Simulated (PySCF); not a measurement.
# BLYP/cc-pVTZ run of BrF (bromine fluoride)

Aim: the vertical ionisation energy of BrF (bromine fluoride) at BLYP/cc-pVTZ, from 2 runs. The job is set up through a Python script.

The results are computed with PySCF 2.14.0.

4 further runs of the same task are left out: 4 set aside as unsound or not needed.

**What was measured.**

NIST CCCBDB quotes, for the gas: dipole moment 1.42 D.

The results are compared with them further down.

## (1) The molecule

The species is BrF (2 atoms), meant as a singlet with charge 0. SMILES: `FBr`. The coordinates come from a PBE0-D4/def2-TZVP relaxation.

Bond lengths: F1–Br2 1.754 Å.

## (2) A single-point energy at BLYP/cc-pVTZ

Input file job.py:

```python
from pyscf import gto, dft

system = gto.Mole()
system.atom = '''
F        0.000000       0.000000       0.023210
Br       0.000000       0.000000       1.776730
'''
system.charge = 0
system.max_memory = 1860
system.spin = 0
system.basis = 'cc-pvtz'
system.verbose = 4
system.build()

mf = dft.RKS(system)
mf.xc = 'blyp'
mf.conv_tol = 1e-10
mf.grids.level = 5
mf.kernel()
if not mf.converged:
    mf = mf.newton().run(mf.mo_coeff, mf.mo_occ)

energy = mf.e_tot
print('Final energy', energy)
```

Launch:

```
OMP_NUM_THREADS=1 python job.py
```

What it wrote:

```text
PySCF version 2.14.0

[INPUT] num. atoms = 2
[INPUT] num. electrons = 44
[INPUT] charge = 0
[INPUT] spin (= nelec alpha-beta = 2S) = 0
[INPUT] symmetry False subgroup None
[INPUT] Mole.unit = angstrom
[INPUT] Symbol           X                Y                Z      unit          X                Y                Z       unit  Magmom
[INPUT]  1 F      0.000000000000   0.000000000000   0.023210000000 AA    0.000000000000   0.000000000000   0.043860543351 Bohr   0.0
[INPUT]  2 Br     0.000000000000   0.000000000000   1.776730000000 AA    0.000000000000   0.000000000000   3.357533097298 Bohr   0.0

nuclear repulsion = 95.0606901773576
number of shells = 19
number of NR pGTOs = 153
number of NR cGTOs = 73
basis = cc-pvtz
ecp = {}

******** <class 'pyscf.dft.rks.RKS'> ********
method = RKS
initial guess = minao
damping factor = 0
level_shift factor = 0
DIIS = <class 'pyscf.scf.diis.CDIIS'>
diis_start_cycle = 1
diis_space = 8
diis_damp = 0
SCF conv_tol = 1e-10
SCF conv_tol_grad = None
SCF max_cycles = 50
direct_scf = True
direct_scf_tol = 1e-13
XC library pyscf.dft.libxc version 7.0.0
    S. Lehtola, C. Steigemann, M. J.T. Oliveira, and M. A.L. Marques.,  SoftwareX 7, 1–5 (2018)
XC functionals = blyp
    A. D. Becke.,  Phys. Rev. A 38, 3098 (1988)
    C. Lee, W. Yang, and R. G. Parr.,  Phys. Rev. B 37, 785 (1988)
    B. Miehlich, A. Savin, H. Stoll, and H. Preuss.,  Chem. Phys. Lett. 157, 200 (1989)
radial grids:
    Treutler-Ahlrichs [JCP 102, 346 (1995); DOI:10.1063/1.469408] (M4) radial grids

becke partition: Becke, JCP 88, 2547 (1988); DOI:10.1063/1.454033
pruning grids: <function nwchem_prune>
grids dens level: 5
symmetrized grids: False
atomic radii adjust function: <function treutler_atomic_radii_adjust>
small_rho_cutoff = 0
Set gradient conv threshold to 1e-05
Initial guess from minao.
tot grids = 88616
init E= -2673.14795308355
  HOMO = -0.268431134908461  LUMO = -0.150510099276262  gap/eV = 3.20879
cycle= 1 E= -2673.98718392665  delta_E= -0.839  |g|= 0.638  |ddm|= 1.37
  HOMO = -0.195979260063095  LUMO = -0.116761131102162  gap/eV = 2.15564
cycle= 2 E= -2673.56537110495  delta_E= 0.422  |g|= 1.64  |ddm|= 0.945
  HOMO = -0.263132865722185  LUMO = -0.162598724434991  gap/eV = 2.73567
cycle= 3 E= -2674.03997070216  delta_E= -0.475  |g|= 0.176  |ddm|= 0.772
  HOMO = -0.259431913394667  LUMO = -0.153597814303762  gap/eV = 2.87989
cycle= 4 E= -2674.04538437791  delta_E= -0.00541  |g|= 0.0471  |ddm|= 0.108
  HOMO = -0.264254276254122  LUMO = -0.158176638637357  gap/eV = 2.88652
cycle= 5 E= -2674.04576023503  delta_E= -0.000376  |g|= 0.0122  |ddm|= 0.0307
  HOMO = -0.262771906906815  LUMO = -0.156995906822972  gap/eV = 2.87831
cycle= 6 E= -2674.04579444937  delta_E= -3.42e-05  |g|= 0.00182  |ddm|= 0.00905
  HOMO = -0.262757826592818  LUMO = -0.157035152831458  gap/eV = 2.87686
cycle= 7 E= -2674.04579522122  delta_E= -7.72e-07  |g|= 0.000264  |ddm|= 0.00112
  HOMO = -0.262802000309043  LUMO = -0.157077869734662  gap/eV = 2.87690
cycle= 8 E= -2674.04579523583  delta_E= -1.46e-08  |g|= 4.34e-05  |ddm|= 0.000246
  HOMO = -0.262796579084375  LUMO = -0.157071723164016  gap/eV = 2.87692
cycle= 9 E= -2674.04579523633  delta_E= -5.02e-10  |g|= 2.62e-06  |ddm|= 3.54e-05
  HOMO = -0.262796516005202  LUMO = -0.157071703609452  gap/eV = 2.87692
cycle= 10 E= -2674.04579523633  delta_E= 4.55e-13  |g|= 4.16e-08  |ddm|= 1.35e-06
  HOMO = -0.262796516133826  LUMO = -0.157071703046888  gap/eV = 2.87692
Extra cycle  E= -2674.04579523633  delta_E= 4.55e-13  |g|= 9.32e-08  |ddm|= 7.13e-08
converged SCF energy = -2674.04579523633
Final energy -2674.0457952363336
```

Wall time 5.1 s (1 thread of Arm Neoverse V2, shared host); peak memory 0.34 GiB.

## (3) The doublet cation

Input file job.py:

```python
from pyscf import gto, dft

system = gto.M(
    atom='''
F        0.000000       0.000000       0.023210
Br       0.000000       0.000000       1.776730
''',
    verbose=3,
    max_memory=1860,
    spin=1,
    charge=1,
    basis='cc-pvtz',
)

calc0 = dft.UKS(system, xc='blyp')
calc0.conv_tol = 1e-10
calc0.grids.level = 5
calc0.kernel()
if not calc0.converged:
    calc0 = calc0.newton().run(calc0.mo_coeff, calc0.mo_occ)

e_tot = calc0.e_tot
print('Final energy', e_tot)
```

Launch:

```
OMP_NUM_THREADS=1 python job.py
```

What it wrote:

```text
WARN: HOMO -0.268431134908462 >= LUMO -0.268431134908465

WARN: HOMO -0.581557479517207 >= LUMO -0.580961689950931

WARN: HOMO -0.58070588194967 >= LUMO -0.580328321358689

WARN: HOMO -0.580877194551039 >= LUMO -0.580201550330181

converged SCF energy = -2673.62550582072  <S^2> = 0.75149023  2S+1 = 2.0014897
Final energy -2673.625505820722
```

Wall time 11 s (1 thread of Arm Neoverse V2, shared host); peak memory 0.35 GiB.

## (4) What came out

At BLYP/cc-pVTZ:

| quantity | value |
| --- | --- |
| singlet BrF: total energy | -2674.04580 Eh |
| singlet BrF: dipole moment | 1.26 D |
| singlet BrF: HOMO energy | -7.15 eV |
| singlet BrF: LUMO energy | -4.27 eV |
| singlet BrF: HOMO–LUMO gap | 2.88 eV |
| doublet cation: total energy | -2673.62551 Eh |
| doublet cation: HOMO energy (highest over α and β) | -15.82 eV |
| doublet cation: LUMO energy (lowest over α and β) | -15.78 eV |
| doublet cation: ⟨S²⟩ | 0.751 |
| vertical ionisation energy (to the doublet cation) | 11.437 eV |

Removing an electron at fixed nuclei costs 11.44 eV (264 kcal/mol). The negative HOMO energy of the first species, 7.15 eV, lies 4.29 eV below that difference. At BLYP/cc-pVTZ: The measured dipole moment is 1.42 D (NIST CCCBDB); the computed value is 0.16 D (11 %) too low.
